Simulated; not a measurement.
# BGeN (singlet): correlated methods under varied settings, part 2 of 2

Gaussian basis; the settings change from run to run. Earlier steps stand in the parts before.

## 7. CCSD(T) on RHF/cc-pVDZ

File in.yaml:

```yaml
crystal:
  periodic: [false, false, false]
  atoms:
    - {symbol: B, position_ang: [0.000000, 0.000000, -1.444600]}
    - {symbol: N, position_ang: [0.000000, 0.000000, -0.177700]}
    - {symbol: Ge, position_ang: [0.000000, 0.000000, 1.622300]}
basis:
  gaussian: {orbitals: cc-pVDZ}
magnetization: {spin_polarized: false}
correlation: {method: ccsd_t, electrons: all}
```

Command:

```bash
> dft run in.yaml --threads 1 --pin off --events-out ev --progress --plain --max-ram 2393MiB
```

The log of the run, cut to the lines that bear on the results:

```text
Functional definition: HF
  name "HF"
  cite "Fock, Z. Phys. 61, 126 (1930) doi:10.1007/BF01340294"
  parent pbe
[...]
598 factors; integrals over basis functions are off by at most 1.2e-3 eV
[...]
mean field -58623.90914800 eV, -2154.3889244764 hartree, gradient 2.8e-6 eV, S^2 0.000000; 0 other end points of the search recorded, 0 dependent functions left out
reference -58623.90914800 eV, -2154.3889244764 hartree; 22, 22 occupied and 33, 33 virtual orbitals, 598 factors
second order -8.90937329 eV of doubles, -0.00000000 eV of singles
cycle   1  -8.79537284 eV  change    1.1e-1 eV  update   1.5e-1
[...]
cycle  10  -9.37898593 eV  change    3.0e-5 eV  update   2.9e-5
perturbative correction -0.53029395 eV, -0.0194879431 hartree
Total energy: -58633.81842788 eV, -2154.7530837951 hartree
```

It took 4 s on 1 thread of Arm Neoverse N1, shared host.

From the report: correlation -9.9093 eV; T1 0.015; largest double amplitude 0.08.

## 8. CCSD(T) on UHF/cc-pVDZ

File in.yaml:

```yaml
crystal:
  periodic: [false, false, false]
  atoms:
    - {symbol: B, position_ang: [0.000000, 0.000000, -1.444600]}
    - {symbol: N, position_ang: [0.000000, 0.000000, -0.177700]}
    - {symbol: Ge, position_ang: [0.000000, 0.000000, 1.622300]}
basis:
  gaussian: {orbitals: cc-pVDZ, fitting: {mean_field: def2-universal-jkfit}, point_charges: [{charge: 1.00, position_ang: [3.450, 0.459, -0.457]}]}
magnetization: {spin_polarized: true, initial_magnetization: 0}
correlation: {method: ccsd_t, electrons: outside_noble_gas}
output: {forces: true}
```

The command is unchanged.

The log of the run, cut to the lines that bear on the results:

```text
Functional definition: HF
  name "HF"
  cite "Fock, Z. Phys. 61, 126 (1930) doi:10.1007/BF01340294"
  parent pbe
[...]
418 factors; integrals over basis functions are off by at most 3.8e-2 eV
[...]
mean field -58624.57884014 eV, -2154.4135352082 hartree, gradient 2.9e-6 eV, S^2 1.043531; 25 other end points of the search recorded, 0 dependent functions left out
determinant -58624.57884014 eV, -2154.4135352082 hartree, with singles and doubles -58632.38696953 eV, -2154.7004786711 hartree
determinant -58624.33786475 eV, -2154.4046795260 hartree, with singles and doubles -58632.15257803 eV, -2154.6918649421 hartree
determinant -58624.23342093 eV, -2154.4008412867 hartree, with singles and doubles -58632.78485829 eV, -2154.7151008133 hartree
determinant -58624.23176776 eV, -2154.4007805336 hartree, with singles and doubles -58632.80078845 eV, -2154.7156862357 hartree
[...]
16 core orbitals not correlated: weight in the atoms' cores, before any rotation towards them, 0.998 or more for the frozen orbitals, at most 0.001 for the correlated occupied ones
reference -58624.23176656 eV, -2154.4007804895 hartree; 6, 6 occupied and 33, 33 virtual orbitals, 418 factors
second order -8.03921782 eV of doubles, -0.00000000 eV of singles
cycle   1  -8.56937266 eV  change   -2.1e-6 eV  update   1.2e-3
[...]
cycle  13  -8.56937278 eV  change   -2.2e-8 eV  update   7.0e-7
perturbative correction -0.46885319 eV, -0.0172300369 hartree
[...]
Total energy: -58633.26999253 eV, -2154.7329291675 hartree
Atom 0 at     0.000000     0.000000    -1.444600 Å, force     0.578008     0.076900    -7.144831 eV/Å
Atom 1 at     0.000000     0.000000    -0.177700 Å, force     0.036463     0.004851     9.754810 eV/Å
Atom 2 at     0.000000     0.000000     1.622300 Å, force    -0.338575    -0.045045    -2.243412 eV/Å
Dipole moment:    -0.353413    -0.047019     1.538293 e Å
```

Run time: 49 s. Hardware: 1 thread of Arm Neoverse N1, shared host.

From the report: ⟨S²⟩ of the determinant 0.000 (pure singlet: 0.00); correlation -9.0382 eV; T1 0.028; largest double amplitude 0.07.

## 9. BCCD on UHF/cc-pVDZ

File in.yaml:

```yaml
crystal:
  periodic: [false, false, false]
  atoms:
    - {symbol: B, position_ang: [0.000000, 0.000000, -1.444600]}
    - {symbol: N, position_ang: [0.000000, 0.000000, -0.177700]}
    - {symbol: Ge, position_ang: [0.000000, 0.000000, 1.622300]}
basis:
  gaussian: {orbitals: cc-pVDZ}
magnetization: {spin_polarized: true, initial_magnetization: 0}
correlation: {method: bccd, electrons: outside_noble_gas}
output: {forces: true}
```

Same command.

The log of the run, cut to the lines that bear on the results:

```text
Functional definition: HF
  name "HF"
  cite "Fock, Z. Phys. 61, 126 (1930) doi:10.1007/BF01340294"
  parent pbe
[...]
598 factors; integrals over basis functions are off by at most 1.2e-3 eV
[...]
mean field -58624.24488903 eV, -2154.4012627316 hartree, gradient 3.0e-6 eV, S^2 1.050146; 11 other end points of the search recorded, 0 dependent functions left out
determinant -58624.24488903 eV, -2154.4012627316 hartree, with singles and doubles -58632.05311317 eV, -2154.6882096760 hartree
determinant -58623.90914800 eV, -2154.3889244764 hartree, with singles and doubles -58632.50994889 eV, -2154.7049980789 hartree
determinant -58621.81452870 eV, -2154.3119486365 hartree, with singles and doubles -58629.13329435 eV, -2154.5809083137 hartree
determinant -58620.16668910 eV, -2154.2513916482 hartree, with singles and doubles -58626.93985522 eV, -2154.5003009121 hartree
[...]
determinant -58623.90914800 eV, -2154.3889244764 hartree, with singles and doubles -58632.50959434 eV, -2154.7049850497 hartree
16 core orbitals not correlated: weight in the atoms' cores, before any rotation towards them, 0.998 or more for the frozen orbitals, at most 0.001 for the correlated occupied ones
reference -58623.90914800 eV, -2154.3889244764 hartree; 6, 6 occupied and 33, 33 virtual orbitals, 598 factors
second order -8.09513519 eV of doubles, -0.00000000 eV of singles
cycle   1  -8.53079340 eV  change    7.0e-2 eV  update   2.9e-2
[...]
cycle  15  -8.55735236 eV  change    4.9e-8 eV  update   3.9e-8
[...]
Total energy: -58632.46650037 eV, -2154.7034013753 hartree
Atom 0 at     0.000000     0.000000    -1.444600 Å, force    -0.000000    -0.000000    -7.135341 eV/Å
Atom 1 at     0.000000     0.000000    -0.177700 Å, force    -0.000000     0.000000    10.644460 eV/Å
Atom 2 at     0.000000     0.000000     1.622300 Å, force     0.000000     0.000000    -3.509120 eV/Å
Dipole moment:     0.000000     0.000000     1.540385 e Å
```

It took 33 s on 1 thread of Arm Neoverse N1, shared host.

From the report: ⟨S²⟩ of the determinant 0.000 (pure singlet: 0.00); correlation -8.5574 eV; largest double amplitude 0.08.

## 10. CCSDT on UHF/6-31G

Changes to in.yaml since step 9:

```diff
@@ -7,5 +7,5 @@
 basis:
-  gaussian: {orbitals: cc-pVDZ}
+  gaussian: {orbitals: 6-31G}
 magnetization: {spin_polarized: true, initial_magnetization: 0}
-correlation: {method: bccd, electrons: outside_noble_gas}
+correlation: {method: ccsdt, electrons: outside_noble_gas, diis_vectors: 12}
 output: {forces: true}
```

Launched as before.

The log of the run, cut to the lines that bear on the results:

```text
Functional definition: HF
  name "HF"
  cite "Fock, Z. Phys. 61, 126 (1930) doi:10.1007/BF01340294"
  parent pbe
[...]
847 factors; integrals over basis functions are off by at most 1.0e-7 eV
[...]
mean field -58615.25377663 eV, -2154.0708454453 hartree, gradient 1.1e-6 eV, S^2 1.057114; 12 other end points of the search recorded, 0 dependent functions left out
determinant -58615.25377663 eV, -2154.0708454453 hartree, with singles and doubles -58620.54395136 eV, -2154.2652557806 hartree
determinant -58614.73233169 eV, -2154.0516826971 hartree, with singles and doubles -58620.67742669 eV, -2154.2701609085 hartree
determinant -58614.73097826 eV, -2154.0516329596 hartree, with singles and doubles -58620.68720701 eV, -2154.2705203288 hartree
determinant -58614.67602341 eV, -2154.0496134059 hartree, with singles and doubles -58620.60715273 eV, -2154.2675783882 hartree
[...]
determinant -58614.67602341 eV, -2154.0496134059 hartree, with singles and doubles -58620.67402325 eV, -2154.2700358345 hartree
16 core orbitals not correlated: weight in the atoms' cores, before any rotation towards them, 0.995 or more for the frozen orbitals, at most 0.002 for the correlated occupied ones
reference -58614.73097826 eV, -2154.0516329596 hartree; 6, 6 occupied and 25, 25 virtual orbitals, 847 factors
second order -5.58934359 eV of doubles, -0.00000000 eV of singles
cycle   1  -5.41278431 eV  change    1.8e-1 eV  update   1.7e-1
[...]
cycle  18  -6.32999292 eV  change   -3.3e-7 eV  update   4.1e-7
[...]
Total energy: -58621.06097119 eV, -2154.2842559089 hartree
Atom 0 at     0.000000     0.000000    -1.444600 Å, force    -0.000000    -0.000000    -7.874690 eV/Å
Atom 1 at     0.000000     0.000000    -0.177700 Å, force     0.000000     0.000000    10.302782 eV/Å
Atom 2 at     0.000000     0.000000     1.622300 Å, force    -0.000000     0.000000    -2.428092 eV/Å
Dipole moment:     0.000000    -0.000000     1.289909 e Å
```

It took 2.4 min on 1 thread of Arm Neoverse N1, shared host; peak memory 0.8 GiB.

From the report: ⟨S²⟩ of the determinant 0.000 (pure singlet: 0.00); correlation -6.3300 eV; T1 0.033; largest double amplitude 0.09.

## 11. The runs in one table

 † marks a result that the program doubts.

```
                                         level         correlated  functions  energy (eV)     time
                           MP2 on UHF/def2-SVP            valence         60  -58627.3608      7 s
                         CCSDT on UHF/STO-3G †            valence         28  -57957.9799     19 s
                           CASSCF(4,4)/cc-pVDZ                            55  -58625.3672     13 s
                         CCSDT on UHF/STO-3G †            valence         28  -57957.9799     20 s
                       BCCD(T) on RHF/def2-SVP  outside noble gas         60  -58624.8034    4.6 s
                        CCSD(T) on RHF/cc-pVDZ                all         55  -58633.8184      4 s
CCSD(T) on UHF/cc-pVDZ (beside a point charge)  outside noble gas         55  -58633.2700     49 s
                           BCCD on UHF/cc-pVDZ  outside noble gas         55  -58632.4665     33 s
                            CCSDT on UHF/6-31G  outside noble gas         47  -58621.0610  2.4 min
```

## 12. Summary of results

The summary covers parts 1 to 2.

| quantity | value |
| --- | --- |
| runs | 9 |
| quickest | CCSD(T) on RHF/cc-pVDZ, 4 s |
| slowest | CCSDT on UHF/6-31G, 2.4 min |

In words: Total energies in different bases, with other cores or another treatment of relativity can't be set against each other. «valence» and «outside noble gas» are the program's key words; the logs give how many orbitals each freezes, and for Ga to Kr the 3d shell needn't follow the word's plain sense. CCSDT on UHF/6-31G took 36 times as long as CCSD(T) on RHF/cc-pVDZ; the jobs differ in more than the method.
